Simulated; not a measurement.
# InH2Br: one molecule under many settings

How do the results and run time of InH2Br respond when the settings are drawn wide?

Program: an electronic-structure code, Gaussian basis. Level of theory: the settings change from run to run. These are calculated values, not measurements.

### 1 The molecule

The geometry comes from an earlier relaxation with PBE0-D4 in a triple-zeta def2 set; it is a stationary point. In takes a core potential in def2 sets; no spin-orbit term is included.

4 atoms, charge 0, spin multiplicity 1.

Atoms are counted from 1 here; the program's logs count them from 0.

Bond lengths: Br1–In2 2.484 Å, In2–H3 1.706 Å, In2–H4 1.706 Å. Angles: Br1–In2–H3 113.0°, Br1–In2–H4 113.0°, H3–In2–H4 134.1°.

### 2 CAM-B3LYP/def2-TZVP

Set apart from the defaults: unrestricted orbitals, finite nuclei, D3(BJ) dispersion.

Contents of in.yaml:

```yaml
crystal:
  periodic: [false, false, false]
  atoms:
    - {symbol: Br, position_ang: [-1.774171, 0.653097, -1.090190]}
    - {symbol: In, position_ang: [0.248766, -0.102840, 0.137456]}
    - {symbol: H, position_ang: [0.549329, -1.772697, -0.039954]}
    - {symbol: H, position_ang: [1.031675, 1.162140, 0.972389]}
basis:
  gaussian: {orbitals: def2-TZVP, nuclear_model: gaussian}
magnetization: {spin_polarized: true, initial_magnetization: 0}
hamiltonian: {xc: {name: CAM-B3LYP}, dispersion: d3bj}
output: {forces: true}
```

Command:

```sh
dft run in.yaml --threads 4 --pin off --events-out ev --progress --plain --max-ram 10444MiB
```

Standard output (excerpt; [...] marks lines left out):

```text
Functional definition: CAM-B3LYP
  name "CAM-B3LYP"
  cite "Yanai, Tew & Handy, Chem. Phys. Lett. 393, 51 (2004) doi:10.1016/j.cplett.2004.06.011"
  cite "Iikura, Tsuneda, Yanai & Hirao, J. Chem. Phys. 115, 3540 (2001) doi:10.1063/1.1383587"
  cite "Becke, Phys. Rev. A 38, 3098 (1988) doi:10.1103/PhysRevA.38.3098"
  cite "Lee, Yang & Parr, Phys. Rev. B 37, 785 (1988) doi:10.1103/PhysRevB.37.785"
  cite "Vosko, Wilk & Nusair, Can. J. Phys. 58, 1200 (1980) doi:10.1139/p80-159"
[...]
  # Exact exchange under (alpha + beta erf(omega r))/r, Becke's under what is left of 1/r.
[...]
914 factors; integrals over basis functions are off by at most 1.1e-3 eV
222 factors; integrals over basis functions are off by at most 6.2e-5 eV
[...]
mean field -75256.22164809 eV, -2765.6151350683 hartree, gradient 1.1e-5 eV, S^2 0.000000; 0 other end points of the search recorded, 0 dependent functions left out
[...]
reference -75256.22176722 eV, -2765.6151394462 hartree; 29, 29 occupied and 81, 81 virtual orbitals, 914 factors
Total energy: -75256.28617442 eV, -2765.6175063670 hartree
Atom 0 at    -1.774171     0.653097    -1.090190 Å, force    -0.002849     0.001065    -0.001729 eV/Å
Atom 1 at     0.248766    -0.102840     0.137456 Å, force     0.037997    -0.014199     0.023059 eV/Å
Atom 2 at     0.549329    -1.772697    -0.039954 Å, force    -0.006029     0.076812     0.013565 eV/Å
Atom 3 at     1.031675     1.162140     0.972389 Å, force    -0.029119    -0.063677    -0.034895 eV/Å
Dipole moment:     0.470857    -0.175952     0.285746 e Å
```

It took 3.2 s on 4 threads of Intel Xeon Platinum 8259CL at 2.50GHz, shared host; peak memory 0.35 GiB.

Largest force 0.078 eV/Å, dipole 2.78 D, ⟨S²⟩ 0.000.

### 3 wB97/def2-SVP

Options: unrestricted orbitals, a grid of angular degree 11, a point charge of 2.00 e beside it.

Changes to in.yaml since step 2:

```diff
@@ -8,5 +8,4 @@
 basis:
-  gaussian: {orbitals: def2-TZVP, nuclear_model: gaussian}
+  gaussian: {orbitals: def2-SVP, final_grid: {core_spheres: 5, valence_spheres: 4, degree: 11}, point_charges: [{charge: 2.00, position_ang: [5.798, 0.947, -0.928]}]}
 magnetization: {spin_polarized: true, initial_magnetization: 0}
-hamiltonian: {xc: {name: CAM-B3LYP}, dispersion: d3bj}
-output: {forces: true}
+hamiltonian: {xc: {name: wB97}}
```

Same command.

Standard output (excerpt; [...] marks lines left out):

```text
Functional definition: wB97
  name "wB97"
  cite "Chai & Head-Gordon, J. Chem. Phys. 128, 084106 (2008) doi:10.1063/1.2834918"
  cite "Becke, J. Chem. Phys. 107, 8554 (1997) doi:10.1063/1.475007"
[...]
  # The coefficients of nought are those of the uniform gas.
[...]
      + integral(e_c_pw_opposite_spin*poly(b97_u_opposite, 1, cos1, cos2, cos3, cos4))
777 factors; their error is unknown
238 factors; integrals over basis functions are off by at most 1.9e-5 eV
[...]
mean field -75249.90667757 eV, -2765.3830641819 hartree, gradient 4.0e-5 eV, S^2 0.000000; 0 other end points of the search recorded, 0 dependent functions left out
reference -75249.90666801 eV, -2765.3830638307 hartree; 29, 29 occupied and 39, 39 virtual orbitals, 777 factors
Total energy: -75249.90666801 eV, -2765.3830638307 hartree
```

Run time: 0.75 s. Hardware: 4 threads of Intel Xeon Platinum 8259CL at 2.50GHz, shared host.

⟨S²⟩ 0.000.

### 4 PBEsol/def2-SVPD

Options: finite nuclei, D4 dispersion, high accuracy.

Contents of in.yaml:

```yaml
crystal:
  periodic: [false, false, false]
  atoms:
    - {symbol: Br, position_ang: [-1.774171, 0.653097, -1.090190]}
    - {symbol: In, position_ang: [0.248766, -0.102840, 0.137456]}
    - {symbol: H, position_ang: [0.549329, -1.772697, -0.039954]}
    - {symbol: H, position_ang: [1.031675, 1.162140, 0.972389]}
basis:
  gaussian: {orbitals: def2-SVPD, nuclear_model: gaussian}
hamiltonian: {xc: {name: PBEsol}, dispersion: d4}
accuracy: high
```

Launched as before.

Standard output:

```text
Functional definition: PBEsol
  name "PBEsol"
  cite "Perdew et al., Phys. Rev. Lett. 100, 136406 (2008) doi:10.1103/PhysRevLett.100.136406"
  cite "Perdew, Burke & Ernzerhof, Phys. Rev. Lett. 77, 3865 (1996) doi:10.1103/PhysRevLett.77.3865"
  parent pbesol
  exchange = pbesol_x
  correlation = pbesol_c
1789 factors; integrals over basis functions are off by at most 4.6e-9 eV
mean field evaluation 1: about -75181.1440 eV, gradient 2.0e1 eV
mean field evaluation 2: about -75180.2251 eV, gradient 2.6e1 eV
mean field evaluation 4: about -75182.2919 eV, gradient 1.0e0 eV
mean field evaluation 8: about -75182.2913 eV, gradient 2.2e-2 eV
mean field evaluation 16: about -75182.2913 eV, gradient 1.0e-7 eV
mean field -75182.29126367 eV, -2762.8982435525 hartree, gradient 2.5e-8 eV, S^2 0.000000; 0 other end points of the search recorded, 0 dependent functions left out
reference -75182.29126760 eV, -2762.8982436970 hartree; 29, 29 occupied and 60, 60 virtual orbitals, 1789 factors
Total energy: -75182.31216365 eV, -2762.8990116125 hartree
```

Run time: 2.4 s. Hardware: 4 threads of Intel Xeon Platinum 8259CL at 2.50GHz, shared host.

### 5 BLYP/def2-mTZVP

This run has unrestricted orbitals.

Changes to in.yaml since step 4:

```diff
@@ -8,4 +8,5 @@
 basis:
-  gaussian: {orbitals: def2-SVPD, nuclear_model: gaussian}
-hamiltonian: {xc: {name: PBEsol}, dispersion: d4}
-accuracy: high
+  gaussian: {orbitals: def2-mTZVP}
+magnetization: {spin_polarized: true, initial_magnetization: 0}
+hamiltonian: {xc: {name: BLYP}}
+output: {forces: true}
```

Launched as before.

Standard output (excerpt; [...] marks lines left out):

```text
Functional definition: BLYP
  name "BLYP"
  cite "Becke, Phys. Rev. A 38, 3098 (1988) doi:10.1103/PhysRevA.38.3098"
  cite "Lee, Yang & Parr, Phys. Rev. B 37, 785 (1988) doi:10.1103/PhysRevB.37.785"
[...]
818 factors; their error is unknown
[...]
mean field -75252.93317652 eV, -2765.4942859669 hartree, gradient 3.9e-6 eV, S^2 0.000000; 0 other end points of the search recorded, 0 dependent functions left out
[...]
reference -75252.93350983 eV, -2765.4942982160 hartree; 29, 29 occupied and 49, 49 virtual orbitals, 818 factors
Total energy: -75252.93350983 eV, -2765.4942982160 hartree
Atom 0 at    -1.774171     0.653097    -1.090190 Å, force    -0.535486     0.200102    -0.324967 eV/Å
Atom 1 at     0.248766    -0.102840     0.137456 Å, force     0.318298    -0.118943     0.193164 eV/Å
Atom 2 at     0.549329    -1.772697    -0.039954 Å, force     0.062091    -0.323529    -0.031699 eV/Å
Atom 3 at     1.031675     1.162140     0.972389 Å, force     0.155097     0.242369     0.163502 eV/Å
Dipole moment:     0.428280    -0.160041     0.259908 e Å
```

It took 1.1 s on 4 threads of Intel Xeon Platinum 8259CL at 2.50GHz, shared host.

Largest force 0.658 eV/Å, dipole 2.53 D, ⟨S²⟩ 0.000.

### 6 RPBE/def2-mTZVPP

This run has multiplicity 3, a grid of angular degree 11, high accuracy.

Changes to in.yaml since step 5:

```diff
@@ -8,5 +8,5 @@
 basis:
-  gaussian: {orbitals: def2-mTZVP}
-magnetization: {spin_polarized: true, initial_magnetization: 0}
-hamiltonian: {xc: {name: BLYP}}
-output: {forces: true}
+  gaussian: {orbitals: def2-mTZVPP, final_grid: {core_spheres: 5, valence_spheres: 4, degree: 11}}
+magnetization: {spin_polarized: true, initial_magnetization: 2}
+hamiltonian: {xc: {name: RPBE}}
+accuracy: high
```

The command is unchanged.

Standard output (excerpt; [...] marks lines left out):

```text
Functional definition: RPBE
  name "RPBE"
  cite "Hammer, Hansen & Nørskov, Phys. Rev. B 59, 7413 (1999) doi:10.1103/PhysRevB.59.7413"
  cite "Perdew, Burke & Ernzerhof, Phys. Rev. Lett. 77, 3865 (1996) doi:10.1103/PhysRevLett.77.3865"
[...]
1573 factors; integrals over basis functions are off by at most 4.7e-9 eV
[...]
mean field -75246.89288325 eV, -2765.2723092837 hartree, gradient 2.1e-8 eV, S^2 2.002637; 17 other end points of the search recorded, 0 dependent functions left out
reference -75246.89288710 eV, -2765.2723094252 hartree; 30, 28 occupied and 52, 54 virtual orbitals, 1573 factors
Total energy: -75246.89288710 eV, -2765.2723094252 hartree
```

Wall time 4.7 s (4 threads of Intel Xeon Platinum 8259CL at 2.50GHz, shared host).

⟨S²⟩ 2.003.

### 7 rPW86-PBE/def2-TZVP

This run has unrestricted orbitals, rVV10 dispersion, high accuracy, the search for lower states set to off.

Contents of in.yaml:

```yaml
crystal:
  periodic: [false, false, false]
  atoms:
    - {symbol: Br, position_ang: [-1.774171, 0.653097, -1.090190]}
    - {symbol: In, position_ang: [0.248766, -0.102840, 0.137456]}
    - {symbol: H, position_ang: [0.549329, -1.772697, -0.039954]}
    - {symbol: H, position_ang: [1.031675, 1.162140, 0.972389]}
basis:
  gaussian: {orbitals: def2-TZVP}
magnetization: {spin_polarized: true, initial_magnetization: 0}
hamiltonian: {xc: {name: rPW86-PBE}, dispersion: rvv10}
accuracy: high
scf: {lower_state_search: off}
```

The command is unchanged.

Standard output (excerpt; [...] marks lines left out):

```text
Functional definition: rPW86-PBE+rVV10
  name "rPW86-PBE+rVV10"
  cite "Murray, Lee & Langreth, J. Chem. Theory Comput. 5, 2754 (2009) doi:10.1021/ct900365q"
  cite "Perdew, Burke & Ernzerhof, Phys. Rev. Lett. 77, 3865 (1996) doi:10.1103/PhysRevLett.77.3865"
  cite "Vydrov & Van Voorhis, J. Chem. Phys. 133, 244103 (2010) doi:10.1063/1.3521275"
  cite "Sabatini, Gorni & de Gironcoli, Phys. Rev. B 87, 041108(R) (2013) doi:10.1103/PhysRevB.87.041108"
  parent "pbe"
[...]
1867 factors; integrals over basis functions are off by at most 4.4e-9 eV
[...]
mean field -75276.30920856 eV, -2766.3533392996 hartree, gradient 9.0e-9 eV, S^2 0.000000; 0 other end points of the search recorded, 0 dependent functions left out
reference -75276.30922173 eV, -2766.3533397834 hartree; 29, 29 occupied and 81, 81 virtual orbitals, 1867 factors
Total energy: -75276.30922173 eV, -2766.3533397834 hartree
Checks for a lower state left out: stability, starts, cluster_reference, orbital_swaps, neighbouring_geometries, increment
```

Run time: 7.5 s. Hardware: 4 threads of Intel Xeon Platinum 8259CL at 2.50GHz, shared host; peak memory 0.3 GiB.

⟨S²⟩ 0.000.

### 8 rPW86-PBE/def2-TZVPP

Set apart from the defaults: density fitting with def2-universal-jkfit, D4 dispersion.

Contents of in.yaml:

```yaml
crystal:
  periodic: [false, false, false]
  atoms:
    - {symbol: Br, position_ang: [-1.774171, 0.653097, -1.090190]}
    - {symbol: In, position_ang: [0.248766, -0.102840, 0.137456]}
    - {symbol: H, position_ang: [0.549329, -1.772697, -0.039954]}
    - {symbol: H, position_ang: [1.031675, 1.162140, 0.972389]}
basis:
  gaussian: {orbitals: def2-TZVPP, fitting: {mean_field: def2-universal-jkfit}}
hamiltonian: {xc: {name: rPW86-PBE}, dispersion: d4}
output: {forces: true}
```

The command is unchanged.

Standard output (excerpt; [...] marks lines left out):

```text
Functional definition: rPW86-PBE
  name "rPW86-PBE"
  cite "Murray, Lee & Langreth, J. Chem. Theory Comput. 5, 2754 (2009) doi:10.1021/ct900365q"
  cite "Perdew, Burke & Ernzerhof, Phys. Rev. Lett. 77, 3865 (1996) doi:10.1103/PhysRevLett.77.3865"
  parent pbe
[...]
520 factors; integrals over basis functions are off by at most 1.1e0 eV
[...]
mean field -75282.21770457 eV, -2766.5704725231 hartree, gradient 6.7e-5 eV, S^2 0.000000; 0 other end points of the search recorded, 0 dependent functions left out
[...]
reference -75282.21781509 eV, -2766.5704765846 hartree; 29, 29 occupied and 97, 97 virtual orbitals, 520 factors
Total energy: -75282.29246591 eV, -2766.5732199514 hartree
Atom 0 at    -1.774171     0.653097    -1.090190 Å, force    -0.385905     0.144206    -0.234192 eV/Å
Atom 1 at     0.248766    -0.102840     0.137456 Å, force     0.259755    -0.097066     0.157636 eV/Å
Atom 2 at     0.549329    -1.772697    -0.039954 Å, force     0.032677    -0.208526    -0.025521 eV/Å
Atom 3 at     1.031675     1.162140     0.972389 Å, force     0.093473     0.161386     0.102077 eV/Å
Dipole moment:     0.416655    -0.155697     0.252853 e Å
```

Run time: 1.6 s. Hardware: 4 threads of Intel Xeon Platinum 8259CL at 2.50GHz, shared host.

Largest force 0.474 eV/Å, dipole 2.46 D.

### 9 r2SCAN/def2-mTZVPP

Options: D3(BJ) with three-body dispersion, high accuracy.

Changes to in.yaml since step 8:

```diff
@@ -8,4 +8,5 @@
 basis:
-  gaussian: {orbitals: def2-TZVPP, fitting: {mean_field: def2-universal-jkfit}}
-hamiltonian: {xc: {name: rPW86-PBE}, dispersion: d4}
+  gaussian: {orbitals: def2-mTZVPP}
+hamiltonian: {xc: {name: r2SCAN}, dispersion: d3bjatm}
+accuracy: high
 output: {forces: true}
```

Launched as before.

Standard output (excerpt; [...] marks lines left out):

```text
Functional definition: r2SCAN
  name "r2SCAN"
  cite "Furness, Kaplan, Ning, Perdew & Sun, J. Phys. Chem. Lett. 11, 8208 (2020) doi:10.1021/acs.jpclett.0c02405"
  cite "Furness, Kaplan, Ning, Perdew & Sun, J. Phys. Chem. Lett. 11, 9248 (2020) doi:10.1021/acs.jpclett.0c03077"
  parent r2scan
[...]
1573 factors; integrals over basis functions are off by at most 4.7e-9 eV
[...]
mean field -75255.10185244 eV, -2765.5739833371 hartree, gradient 1.6e-8 eV, S^2 0.000000; 0 other end points of the search recorded, 0 dependent functions left out
[...]
reference -75255.10185371 eV, -2765.5739833837 hartree; 29, 29 occupied and 53, 53 virtual orbitals, 1573 factors
Total energy: -75255.11820286 eV, -2765.5745842037 hartree
Atom 0 at    -1.774171     0.653097    -1.090190 Å, force    -0.131427     0.049112    -0.079758 eV/Å
Atom 1 at     0.248766    -0.102840     0.137456 Å, force     0.154843    -0.057862     0.093968 eV/Å
Atom 2 at     0.549329    -1.772697    -0.039954 Å, force    -0.010717     0.010405    -0.005025 eV/Å
Atom 3 at     1.031675     1.162140     0.972389 Å, force    -0.012699    -0.001655    -0.009185 eV/Å
Dipole moment:     0.474605    -0.177352     0.288021 e Å
```

Wall time 4.2 s (4 threads of Intel Xeon Platinum 8259CL at 2.50GHz, shared host); peak memory 0.26 GiB.

Largest force 0.190 eV/Å, dipole 2.80 D.

### 10 B3LYP/def2-TZVPP

Set apart from the defaults: D3(BJ) dispersion.

Changes to in.yaml since step 9:

```diff
@@ -8,5 +8,4 @@
 basis:
-  gaussian: {orbitals: def2-mTZVPP}
-hamiltonian: {xc: {name: r2SCAN}, dispersion: d3bjatm}
-accuracy: high
+  gaussian: {orbitals: def2-TZVPP}
+hamiltonian: {xc: {name: B3LYP}, dispersion: d3bj}
 output: {forces: true}
```

Launched as before.

Standard output (excerpt; [...] marks lines left out):

```text
Functional definition: B3LYP
  name "B3LYP"
  cite "Stephens, Devlin, Chabalowski & Frisch, J. Phys. Chem. 98, 11623 (1994) doi:10.1021/j100096a001"
  cite "Becke, Phys. Rev. A 38, 3098 (1988) doi:10.1103/PhysRevA.38.3098"
  cite "Lee, Yang & Parr, Phys. Rev. B 37, 785 (1988) doi:10.1103/PhysRevB.37.785"
  cite "Vosko, Wilk & Nusair, Can. J. Phys. 58, 1200 (1980) doi:10.1139/p80-159"
[...]
996 factors; their error is unknown
[...]
mean field -75256.47560796 eV, -2765.6244679214 hartree, gradient 1.7e-5 eV, S^2 0.000000; 0 other end points of the search recorded, 0 dependent functions left out
[...]
reference -75256.47585375 eV, -2765.6244769538 hartree; 29, 29 occupied and 97, 97 virtual orbitals, 996 factors
Total energy: -75256.60163745 eV, -2765.6290994195 hartree
Atom 0 at    -1.774171     0.653097    -1.090190 Å, force    -0.215746     0.080621    -0.130929 eV/Å
Atom 1 at     0.248766    -0.102840     0.137456 Å, force     0.174478    -0.065200     0.105885 eV/Å
Atom 2 at     0.549329    -1.772697    -0.039954 Å, force     0.011998    -0.060257    -0.005603 eV/Å
Atom 3 at     1.031675     1.162140     0.972389 Å, force     0.029270     0.044836     0.030647 eV/Å
Dipole moment:     0.449482    -0.167964     0.272775 e Å
```

It took 1.5 s on 4 threads of Intel Xeon Platinum 8259CL at 2.50GHz, shared host; peak memory 0.27 GiB.

Largest force 0.265 eV/Å, dipole 2.65 D.

### 11 All runs side by side

| level | charge | multiplicity | geometry | functions | energy (eV) | time |
| --- | --- | --- | --- | --- | --- | --- |
| CAM-B3LYP/def2-TZVP | 0 | 1 | relaxed | 110 | -75256.286 | 3.2 s |
| wB97/def2-SVP | 0 | 1 | relaxed, point charge | 68 | -75249.907 | 0.75 s |
| PBEsol/def2-SVPD | 0 | 1 | relaxed | 89 | -75182.312 | 2.4 s |
| BLYP/def2-mTZVP | 0 | 1 | relaxed | 78 | -75252.934 | 1.1 s |
| RPBE/def2-mTZVPP | 0 | 3 | relaxed | 82 | -75246.893 | 4.7 s |
| rPW86-PBE/def2-TZVP | 0 | 1 | relaxed | 110 | -75276.309 | 7.5 s |
| rPW86-PBE/def2-TZVPP | 0 | 1 | relaxed | 126 | -75282.292 | 1.6 s |
| r2SCAN/def2-mTZVPP | 0 | 1 | relaxed | 82 | -75255.118 | 4.2 s |
| B3LYP/def2-TZVPP | 0 | 1 | relaxed | 126 | -75256.602 | 1.5 s |

### 12 What came out

```
                                         quantity                       value
                                             runs                           9
                                         quickest       wB97/def2-SVP, 0.75 s
                                          slowest  rPW86-PBE/def2-TZVP, 7.5 s
spread of total energies, same state and geometry                    100.0 eV
                  dipole, same state and geometry              2.46 to 2.80 D
```

What this shows: rPW86-PBE/def2-TZVP took 10 times as long as wB97/def2-SVP. The jobs differ in tasks and options as well as level. Total energies at one charge and spin differ by 100 eV between levels, so only differences within one level mean anything. At the PBE0-D4/def2-TZVP geometry and in the same state, runs without warnings or point charges leave forces up to 0.66 eV/Å (BLYP/def2-mTZVP). At that geometry and state the dipole changes by 14 % between the lowest and highest value.
